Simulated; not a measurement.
# C₃H₉CdNO: single points with varied inputs

Aim: run C₃H₉CdNO under a spread of inputs, and see what each costs and gives.

Program: an electronic-structure code, Gaussian basis. Level of theory: the settings change from run to run. These are calculated values, not measurements.

## (1) The molecule

The structure was relaxed beforehand with PBE0-D4 in a triple-zeta def2 set. Cd takes a core potential in def2 sets; no spin-orbit term is included.

SMILES `CC(C)[O][Cd][NH2]`, 15 atoms, charge 0, spin multiplicity 1.

Atoms are counted from 1 here; the program's logs count them from 0.

Bond lengths: C1–C2 1.520 Å, C1–H7 1.092 Å, C1–H8 1.099 Å, C1–H9 1.094 Å, C2–C3 1.520 Å, C2–O4 1.399 Å, C2–H10 1.102 Å, C3–H11 1.092 Å, C3–H12 1.094 Å, C3–H13 1.099 Å, O4–Cd5 1.973 Å, Cd5–N6 2.004 Å, N6–H14 1.014 Å, N6–H15 1.014 Å. Angles: C2–C1–H7 110.3°, C2–C1–H8 110.2°, C2–C1–H9 111.9°, H7–C1–H8 108.3°, H7–C1–H9 108.6°, H8–C1–H9 107.5°, C1–C2–C3 111.3°, C1–C2–O4 111.9°, C1–C2–H10 107.8°, C3–C2–O4 111.9°, C3–C2–H10 107.8°, O4–C2–H10 105.9°, C2–C3–H11 110.3°, C2–C3–H12 111.9°, C2–C3–H13 110.2°, H11–C3–H12 108.6°, H11–C3–H13 108.3°, H12–C3–H13 107.4° and more.

## (2) revPBE0/STO-3G

Options: a grid of angular degree 23, the search for lower states set to off.

Input file in.yaml:

```yaml
crystal:
  periodic: [false, false, false]
  atoms:
    - {symbol: C, position_ang: [0.717711, 0.191542, 1.652163]}
    - {symbol: C, position_ang: [-0.572857, -0.404911, 1.115220]}
    - {symbol: C, position_ang: [-0.320156, -1.731482, 0.418140]}
    - {symbol: O, position_ang: [-1.259717, 0.494061, 0.292084]}
    - {symbol: Cd, position_ang: [-0.442552, 1.127378, -1.388441]}
    - {symbol: N, position_ang: [0.391850, 1.768487, -3.093878]}
    - {symbol: H, position_ang: [0.519448, 1.150140, 2.135479]}
    - {symbol: H, position_ang: [1.428343, 0.359809, 0.831463]}
    - {symbol: H, position_ang: [1.202832, -0.469626, 2.375631]}
    - {symbol: H, position_ang: [-1.237005, -0.596843, 1.972956]}
    - {symbol: H, position_ang: [-1.254682, -2.137135, 0.025828]}
    - {symbol: H, position_ang: [0.123647, -2.468935, 1.092740]}
    - {symbol: H, position_ang: [0.374713, -1.592813, -0.421373]}
    - {symbol: H, position_ang: [0.501563, 2.776232, -3.105702]}
    - {symbol: H, position_ang: [-0.173138, 1.534096, -3.902309]}
basis:
  gaussian: {orbitals: STO-3G, final_grid: {core_spheres: 8, valence_spheres: 7, degree: 23}}
hamiltonian: {xc: {name: revPBE0}}
scf: {lower_state_search: off}
```

On the command line:

```sh
dft run in.yaml --threads 2 --pin off --events-out ev --progress --plain --max-ram 32768MiB --backend cpu
```

Standard output:

```text
Functional definition: revPBE0
  name "revPBE0"
  cite "Zhang & Yang, Phys. Rev. Lett. 80, 890 (1998) doi:10.1103/PhysRevLett.80.890"
  cite "Adamo & Barone, J. Chem. Phys. 110, 6158 (1999) doi:10.1063/1.478522"
  cite "Perdew, Burke & Ernzerhof, Phys. Rev. Lett. 77, 3865 (1996) doi:10.1103/PhysRevLett.77.3865"
  parameter a = 0.25
  parameter kappa = 1.245
  parameter beta = 0.06672455060314922
  exchange = (1 - a)*pbe_x(kappa = kappa, mu = beta*pi^2/3) + a*exact_x
  correlation = pbe_c(beta = beta)
these checks for a lower state are left out or cut short: stability, starts, cluster_reference, orbital_swaps, neighbouring_geometries, increment
845 factors; integrals over basis functions are off by at most 5.0e-4 eV
mean field evaluation 1: about -154010.8295 eV, gradient 3.6e1 eV
mean field evaluation 2: about -154003.1958 eV, gradient 6.4e1 eV
mean field evaluation 4: about -154015.0245 eV, gradient 4.2e0 eV
mean field evaluation 8: about -154015.0547 eV, gradient 1.8e-1 eV
mean field evaluation 16: about -154015.0548 eV, gradient 5.3e-6 eV
mean field -154015.05478606 eV, -5659.9488682340 hartree, gradient 5.3e-6 eV, S^2 0.000000; 0 other end points of the search recorded, 0 dependent functions left out
reference -154015.05480761 eV, -5659.9488690260 hartree; 45, 45 occupied and 16, 16 virtual orbitals, 845 factors
Total energy: -154015.05480761 eV, -5659.9488690260 hartree
Checks for a lower state left out: stability, starts, cluster_reference, orbital_swaps, neighbouring_geometries, increment
```

Wall time 1.3 s (2 threads of AMD EPYC 7R13, shared host).

## (3) r2SCAN0/STO-3G

Options: unrestricted orbitals, atoms shaken by 0.08 Å, D3(BJ) with three-body dispersion, the search for lower states set to light.

Input file in.yaml:

```yaml
crystal:
  periodic: [false, false, false]
  atoms:
    - {symbol: C, position_ang: [0.840173, 0.097605, 1.564582]}
    - {symbol: C, position_ang: [-0.535375, -0.390495, 1.152431]}
    - {symbol: C, position_ang: [-0.300234, -1.777789, 0.414863]}
    - {symbol: O, position_ang: [-1.337662, 0.373317, 0.310187]}
    - {symbol: Cd, position_ang: [-0.322539, 1.193168, -1.405593]}
    - {symbol: N, position_ang: [0.368514, 1.732319, -3.284934]}
    - {symbol: H, position_ang: [0.535612, 1.178688, 2.146733]}
    - {symbol: H, position_ang: [1.422723, 0.331062, 0.764976]}
    - {symbol: H, position_ang: [1.320877, -0.504318, 2.401360]}
    - {symbol: H, position_ang: [-1.079684, -0.708502, 2.022324]}
    - {symbol: H, position_ang: [-1.240925, -2.041260, 0.106768]}
    - {symbol: H, position_ang: [0.009265, -2.430536, 0.984701]}
    - {symbol: H, position_ang: [0.250003, -1.760263, -0.401933]}
    - {symbol: H, position_ang: [0.522955, 2.846402, -3.247394]}
    - {symbol: H, position_ang: [-0.254039, 1.609598, -4.029212]}
basis:
  gaussian: {orbitals: STO-3G}
magnetization: {spin_polarized: true, initial_magnetization: 0}
hamiltonian: {xc: {name: r2SCAN0}, dispersion: d3bjatm}
scf: {lower_state_search: light}
output: {forces: true}
```

The command is unchanged.

Standard output:

```text
Functional definition: r2SCAN0
  name "r2SCAN0"
  cite "Bursch, Neugebauer, Ehlert & Grimme, J. Chem. Phys. 156, 134105 (2022) doi:10.1063/5.0086040"
  cite "Furness, Kaplan, Ning, Perdew & Sun, J. Phys. Chem. Lett. 11, 8208 (2020) doi:10.1021/acs.jpclett.0c02405"
  cite "Furness, Kaplan, Ning, Perdew & Sun, J. Phys. Chem. Lett. 11, 9248 (2020) doi:10.1021/acs.jpclett.0c03077"
  parent r2scan
  parameter a = 0.25
  parameter k0 = 0.174
  parameter k1 = 0.065
  parameter a1 = 4.9479
  exchange = (1 - a)*r2scan_x(k0 = k0, k1 = k1, a1 = a1) + a*exact_x
  correlation = r2scan_c
844 factors; integrals over basis functions are off by at most 5.1e-4 eV
mean field evaluation 1: about -154015.4165 eV, gradient 2.5e1 eV
mean field evaluation 2: about -154005.7731 eV, gradient 4.8e1 eV
mean field evaluation 4: about -154019.5560 eV, gradient 3.3e0 eV
mean field evaluation 8: about -154019.5732 eV, gradient 1.1e-1 eV
mean field -154019.57329065 eV, -5660.1149202151 hartree, gradient 6.0e-5 eV, S^2 0.000000; 0 other end points of the search recorded, 0 dependent functions left out
the calculation of the forces begins
reference -154019.57329735 eV, -5660.1149204612 hartree; 45, 45 occupied and 16, 16 virtual orbitals, 844 factors
Total energy: -154019.68125764 eV, -5660.1188879289 hartree
Atom 0 at     0.840173     0.097605     1.564582 Å, force    -3.275081     4.492192     7.837822 eV/Å
Atom 1 at    -0.535375    -0.390495     1.152431 Å, force     1.699878    -3.571868    -2.525177 eV/Å
Atom 2 at    -0.300234    -1.777789     0.414863 Å, force    -5.181092     7.978729    -1.336131 eV/Å
Atom 3 at    -1.337662     0.373317     0.310187 Å, force     0.948215     3.685790    -3.592853 eV/Å
Atom 4 at    -0.322539     1.193168    -1.405593 Å, force    -1.276493    -1.125997     0.014927 eV/Å
Atom 5 at     0.368514     1.732319    -3.284934 Å, force     2.809540     2.645898     6.608818 eV/Å
Atom 6 at     0.535612     1.178688     2.146733 Å, force     1.790902    -3.547068    -2.150925 eV/Å
Atom 7 at     1.422723     0.331062     0.764976 Å, force     2.696007     0.567632    -3.035121 eV/Å
Atom 8 at     1.320877    -0.504318     2.401360 Å, force    -0.454724     0.509616    -1.795283 eV/Å
Atom 9 at    -1.079684    -0.708502     2.022324 Å, force    -0.856286     0.219296     1.415327 eV/Å
Atom 10 at    -1.240925    -2.041260     0.106768 Å, force    -3.038688    -1.166464    -0.976605 eV/Å
Atom 11 at     0.009265    -2.430536     0.984701 Å, force     4.053713    -8.095173     7.316984 eV/Å
Atom 12 at     0.250003    -1.760263    -0.401933 Å, force     3.679408     0.815572    -4.685043 eV/Å
Atom 13 at     0.522955     2.846402    -3.247394 Å, force    -0.575300    -3.018771    -0.318594 eV/Å
Atom 14 at    -0.254039     1.609598    -4.029212 Å, force    -3.019999    -0.389385    -2.778146 eV/Å
Dipole moment:     0.000419     0.274010    -0.054857 e Å
```

Wall time 8 s (2 threads of AMD EPYC 7R13, shared host); peak memory 0.38 GiB.

Largest force 11.641 eV/Å, dipole 1.34 D, ⟨S²⟩ 0.000.

## (4) BHLYP/def2-SVPD

Options: atoms shaken by 0.03 Å, D4 dispersion.

Input file in.yaml:

```yaml
crystal:
  periodic: [false, false, false]
  atoms:
    - {symbol: C, position_ang: [0.744536, 0.185231, 1.576103]}
    - {symbol: C, position_ang: [-0.522404, -0.381141, 1.125652]}
    - {symbol: C, position_ang: [-0.328815, -1.780700, 0.370142]}
    - {symbol: O, position_ang: [-1.245863, 0.477135, 0.232008]}
    - {symbol: Cd, position_ang: [-0.410210, 1.182805, -1.355278]}
    - {symbol: N, position_ang: [0.431505, 1.738950, -3.126210]}
    - {symbol: H, position_ang: [0.499991, 1.170195, 2.131582]}
    - {symbol: H, position_ang: [1.425336, 0.339387, 0.861729]}
    - {symbol: H, position_ang: [1.238088, -0.438788, 2.324559]}
    - {symbol: H, position_ang: [-1.216200, -0.545642, 2.024328]}
    - {symbol: H, position_ang: [-1.286890, -2.103931, 0.051387]}
    - {symbol: H, position_ang: [0.084272, -2.505588, 1.111404]}
    - {symbol: H, position_ang: [0.412117, -1.505564, -0.407965]}
    - {symbol: H, position_ang: [0.500982, 2.788694, -3.097115]}
    - {symbol: H, position_ang: [-0.194425, 1.521828, -3.909865]}
basis:
  gaussian: {orbitals: def2-SVPD}
hamiltonian: {xc: {name: BHLYP}, dispersion: d4}
```

Same command.

Standard output:

```text
Functional definition: BHLYP
  name "BHLYP"
  cite "Becke, J. Chem. Phys. 98, 1372 (1993) doi:10.1063/1.464304"
  cite "Becke, Phys. Rev. A 38, 3098 (1988) doi:10.1103/PhysRevA.38.3098"
  cite "Lee, Yang & Parr, Phys. Rev. B 37, 785 (1988) doi:10.1103/PhysRevB.37.785"
  parameter a = 0.5
  exchange = (1 - a)*b88_x + a*exact_x
  correlation = lyp_c
1966 factors; their error is unknown
mean field evaluation 1: about -11335.4081 eV, gradient 7.2e1 eV
mean field evaluation 2: about -11326.9773 eV, gradient 9.5e1 eV
mean field evaluation 4: about -11346.6748 eV, gradient 4.6e0 eV
mean field evaluation 8: about -11346.7211 eV, gradient 2.5e-1 eV
mean field evaluation 16: about -11346.9882 eV, gradient 5.1e-4 eV
mean field -11346.98817417 eV, -416.9941241361 hartree, gradient 4.1e-5 eV, S^2 0.000000; 0 other end points of the search recorded, 0 dependent functions left out
reference -11346.98839217 eV, -416.9941321474 hartree; 31, 31 occupied and 178, 178 virtual orbitals, 1966 factors
Total energy: -11347.36949831 eV, -417.0081375397 hartree
```

Run time: 6.5 s. Hardware: 2 threads of AMD EPYC 7R13, shared host; peak memory 0.51 GiB.

## (5) SVWN5/def2-mTZVPP

Input file in.yaml:

```yaml
crystal:
  periodic: [false, false, false]
  atoms:
    - {symbol: C, position_ang: [0.717711, 0.191542, 1.652163]}
    - {symbol: C, position_ang: [-0.572857, -0.404911, 1.115220]}
    - {symbol: C, position_ang: [-0.320156, -1.731482, 0.418140]}
    - {symbol: O, position_ang: [-1.259717, 0.494061, 0.292084]}
    - {symbol: Cd, position_ang: [-0.442552, 1.127378, -1.388441]}
    - {symbol: N, position_ang: [0.391850, 1.768487, -3.093878]}
    - {symbol: H, position_ang: [0.519448, 1.150140, 2.135479]}
    - {symbol: H, position_ang: [1.428343, 0.359809, 0.831463]}
    - {symbol: H, position_ang: [1.202832, -0.469626, 2.375631]}
    - {symbol: H, position_ang: [-1.237005, -0.596843, 1.972956]}
    - {symbol: H, position_ang: [-1.254682, -2.137135, 0.025828]}
    - {symbol: H, position_ang: [0.123647, -2.468935, 1.092740]}
    - {symbol: H, position_ang: [0.374713, -1.592813, -0.421373]}
    - {symbol: H, position_ang: [0.501563, 2.776232, -3.105702]}
    - {symbol: H, position_ang: [-0.173138, 1.534096, -3.902309]}
basis:
  gaussian: {orbitals: def2-mTZVPP}
hamiltonian: {xc: {name: SVWN5}}
output: {forces: true}
```

Same command.

Standard output (excerpt; [...] marks lines left out):

```text
Functional definition: SVWN5
  name "SVWN5"
  cite "Dirac, Proc. Camb. Phil. Soc. 26, 376 (1930) doi:10.1017/S0305004100016108"
  cite "Slater, Phys. Rev. 81, 385 (1951) doi:10.1103/PhysRev.81.385"
  cite "Vosko, Wilk & Nusair, Can. J. Phys. 58, 1200 (1980) doi:10.1139/p80-159"
[...]
1748 factors; their error is unknown
[...]
mean field -11297.51467520 eV, -415.1760065833 hartree, gradient 1.8e-5 eV, S^2 0.000000; 0 other end points of the search recorded, 0 dependent functions left out
[...]
reference -11297.51472137 eV, -415.1760082798 hartree; 31, 31 occupied and 152, 152 virtual orbitals, 1748 factors
Total energy: -11297.51472137 eV, -415.1760082798 hartree
Atom 0 at     0.717711     0.191542     1.652163 Å, force    -0.464180    -0.219104    -0.174673 eV/Å
Atom 1 at    -0.572857    -0.404911     1.115220 Å, force     0.550576    -0.048465    -0.387465 eV/Å
[...]
Atom 5 at     0.391850     1.768487    -3.093878 Å, force     0.191767    -0.458648     0.550237 eV/Å
Atom 6 at     0.519448     1.150140     2.135479 Å, force    -0.076833     0.294546     0.135110 eV/Å
Atom 7 at     1.428343     0.359809     0.831463 Å, force     0.166637     0.034544    -0.302713 eV/Å
Atom 8 at     1.202832    -0.469626     2.375631 Å, force     0.145168    -0.211623     0.223834 eV/Å
Atom 9 at    -1.237005    -0.596843     1.972956 Å, force    -0.253696    -0.015455     0.236926 eV/Å
Atom 10 at    -1.254682    -2.137135     0.025828 Å, force    -0.292622    -0.104492    -0.121015 eV/Å
Atom 11 at     0.123647    -2.468935     1.092740 Å, force     0.138829    -0.224006     0.215955 eV/Å
Atom 12 at     0.374713    -1.592813    -0.421373 Å, force     0.211422     0.116676    -0.250512 eV/Å
Atom 13 at     0.501563     2.776232    -3.105702 Å, force     0.027850     0.497442     0.070926 eV/Å
Atom 14 at    -0.173138     1.534096    -3.902309 Å, force    -0.326736    -0.156387    -0.349876 eV/Å
Dipole moment:     0.040494     0.042772    -0.101272 e Å
```

Run time: 3 s. Hardware: 2 threads of AMD EPYC 7R13, shared host; peak memory 0.27 GiB.

Largest force 0.742 eV/Å, dipole 0.56 D.

## (6) PBE0/def2-SVP

This run has D3(BJ) dispersion, the search for lower states set to light.

in.yaml, as its differences from that of step 5:

```diff
@@ -19,4 +19,5 @@
 basis:
-  gaussian: {orbitals: def2-mTZVPP}
-hamiltonian: {xc: {name: SVWN5}}
+  gaussian: {orbitals: def2-SVP}
+hamiltonian: {xc: {name: PBE0}, dispersion: d3bj}
+scf: {lower_state_search: light}
 output: {forces: true}
```

Launched as before.

Standard output (excerpt; [...] marks lines left out):

```text
Functional definition: PBE0
  name "PBE0"
  cite "Adamo & Barone, J. Chem. Phys. 110, 6158 (1999) doi:10.1063/1.478522"
  cite "Perdew, Burke & Ernzerhof, Phys. Rev. Lett. 77, 3865 (1996) doi:10.1103/PhysRevLett.77.3865"
  parent pbe
[...]
1506 factors; integrals over basis functions are off by at most 1.4e-3 eV
[...]
mean field -11345.77695152 eV, -416.9496125245 hartree, gradient 4.9e-5 eV, S^2 0.000000; 0 other end points of the search recorded, 0 dependent functions left out
[...]
reference -11345.77698887 eV, -416.9496138972 hartree; 31, 31 occupied and 115, 115 virtual orbitals, 1506 factors
Total energy: -11346.06466727 eV, -416.9601858834 hartree
Atom 0 at     0.717711     0.191542     1.652163 Å, force    -0.162161    -0.109642    -0.051413 eV/Å
Atom 1 at    -0.572857    -0.404911     1.115220 Å, force    -0.035612     0.183882    -0.255832 eV/Å
[...]
Atom 5 at     0.391850     1.768487    -3.093878 Å, force     0.040868    -0.199190     0.273689 eV/Å
Atom 6 at     0.519448     1.150140     2.135479 Å, force    -0.047477     0.252689     0.126916 eV/Å
Atom 7 at     1.428343     0.359809     0.831463 Å, force     0.164215     0.060026    -0.200733 eV/Å
Atom 8 at     1.202832    -0.469626     2.375631 Å, force     0.137949    -0.151251     0.186273 eV/Å
Atom 9 at    -1.237005    -0.596843     1.972956 Å, force    -0.133214    -0.063546     0.210581 eV/Å
Atom 10 at    -1.254682    -2.137135     0.025828 Å, force    -0.243438    -0.109748    -0.105645 eV/Å
Atom 11 at     0.123647    -2.468935     1.092740 Å, force     0.111076    -0.201603     0.153990 eV/Å
Atom 12 at     0.374713    -1.592813    -0.421373 Å, force     0.152113     0.036764    -0.216014 eV/Å
Atom 13 at     0.501563     2.776232    -3.105702 Å, force     0.061522     0.261396    -0.036527 eV/Å
Atom 14 at    -0.173138     1.534096    -3.902309 Å, force    -0.110525    -0.056431    -0.241822 eV/Å
Dipole moment:     0.030838     0.086708    -0.161744 e Å
```

Run time: 6 s. Hardware: 2 threads of AMD EPYC 7R13, shared host; peak memory 0.42 GiB.

Largest force 0.341 eV/Å, dipole 0.89 D.

## (7) r2SCANh/def2-TZVPD

This run has atoms shaken by 0.15 Å, D3(BJ) dispersion.

Input file in.yaml:

```yaml
crystal:
  periodic: [false, false, false]
  atoms:
    - {symbol: C, position_ang: [0.596164, 0.221758, 1.577650]}
    - {symbol: C, position_ang: [-0.562572, -0.573792, 1.496023]}
    - {symbol: C, position_ang: [-0.573322, -1.700432, 0.411612]}
    - {symbol: O, position_ang: [-1.428128, 0.359363, 0.194423]}
    - {symbol: Cd, position_ang: [-0.441731, 1.288574, -1.652309]}
    - {symbol: N, position_ang: [0.525309, 1.858692, -3.131616]}
    - {symbol: H, position_ang: [0.621485, 1.143778, 2.156213]}
    - {symbol: H, position_ang: [1.366448, 0.440290, 0.829004]}
    - {symbol: H, position_ang: [1.052408, -0.487206, 2.454860]}
    - {symbol: H, position_ang: [-1.466843, -0.724793, 1.927079]}
    - {symbol: H, position_ang: [-1.269056, -2.139360, -0.066422]}
    - {symbol: H, position_ang: [0.029084, -2.415313, 1.151940]}
    - {symbol: H, position_ang: [0.153720, -1.143253, -0.433552]}
    - {symbol: H, position_ang: [0.717800, 2.954143, -3.155601]}
    - {symbol: H, position_ang: [-0.235348, 1.873209, -3.884976]}
basis:
  gaussian: {orbitals: def2-TZVPD}
hamiltonian: {xc: {name: r2SCANh}, dispersion: d3bj}
output: {forces: true}
```

On the command line:

```sh
dft run in.yaml --threads 2 --pin off --events-out ev --progress --plain --max-ram 32768MiB --backend cuda --devices 0, --max-vram 18GiB
```

Standard output (excerpt; [...] marks lines left out):

```text
Warning: the engine holds no damping parameters fitted to this dispersion correction and functional, so the run takes those fitted to r2scanh beside the three-body term, which d3bj leaves out (hamiltonian.dispersion, under Limitations)
Functional definition: r2SCANh
  name "r2SCANh"
  cite "Bursch, Neugebauer, Ehlert & Grimme, J. Chem. Phys. 156, 134105 (2022) doi:10.1063/5.0086040"
  cite "Furness, Kaplan, Ning, Perdew & Sun, J. Phys. Chem. Lett. 11, 8208 (2020) doi:10.1021/acs.jpclett.0c02405"
  cite "Furness, Kaplan, Ning, Perdew & Sun, J. Phys. Chem. Lett. 11, 9248 (2020) doi:10.1021/acs.jpclett.0c03077"
  parent r2scan
[...]
1713 factors; their error is unknown
[...]
mean field -11353.36433239 eV, -417.2284436287 hartree, gradient 3.7e-5 eV, S^2 0.000000; 0 other end points of the search recorded, 0 dependent functions left out
[...]
reference -11353.36435083 eV, -417.2284443062 hartree; 31, 31 occupied and 278, 278 virtual orbitals, 1713 factors
[...]
Atom 4 at    -0.441731     1.288574    -1.652309 Å, force    -2.875535    -2.478937     6.141847 eV/Å
Atom 5 at     0.525309     1.858692    -3.131616 Å, force     0.654347     4.452126    -4.798288 eV/Å
Atom 6 at     0.621485     1.143778     2.156213 Å, force    -1.160813     0.163676     0.048461 eV/Å
Atom 7 at     1.366448     0.440290     0.829004 Å, force    -0.754653    -1.218065    -0.538237 eV/Å
Atom 8 at     1.052408    -0.487206     2.454860 Å, force     0.673873     1.340112    -1.533144 eV/Å
Atom 9 at    -1.466843    -0.724793     1.927079 Å, force    -1.922523     0.506399     3.217871 eV/Å
Atom 10 at    -1.269056    -2.139360    -0.066422 Å, force    -5.855540    -2.516274    -2.438525 eV/Å
Atom 11 at     0.029084    -2.415313     1.151940 Å, force    -0.517138    -0.216030    -2.365275 eV/Å
Atom 12 at     0.153720    -1.143253    -0.433552 Å, force    -1.472609    -2.382758     2.098428 eV/Å
Atom 13 at     0.717800     2.954143    -3.155601 Å, force    -0.247977    -2.870699     0.449729 eV/Å
Atom 14 at    -0.235348     1.873209    -3.884976 Å, force     1.409082    -0.329221     0.754454 eV/Å
Dipole moment:     0.192280     0.259519    -0.135852 e Å
```

Wall time 10 s (1 × H100 (card shared with other runs) with 2 threads of AMD EPYC 7R13, shared host); peak host memory 0.93 GiB.

Largest force 12.871 eV/Å, dipole 1.68 D.

[end of part 1 of 2]
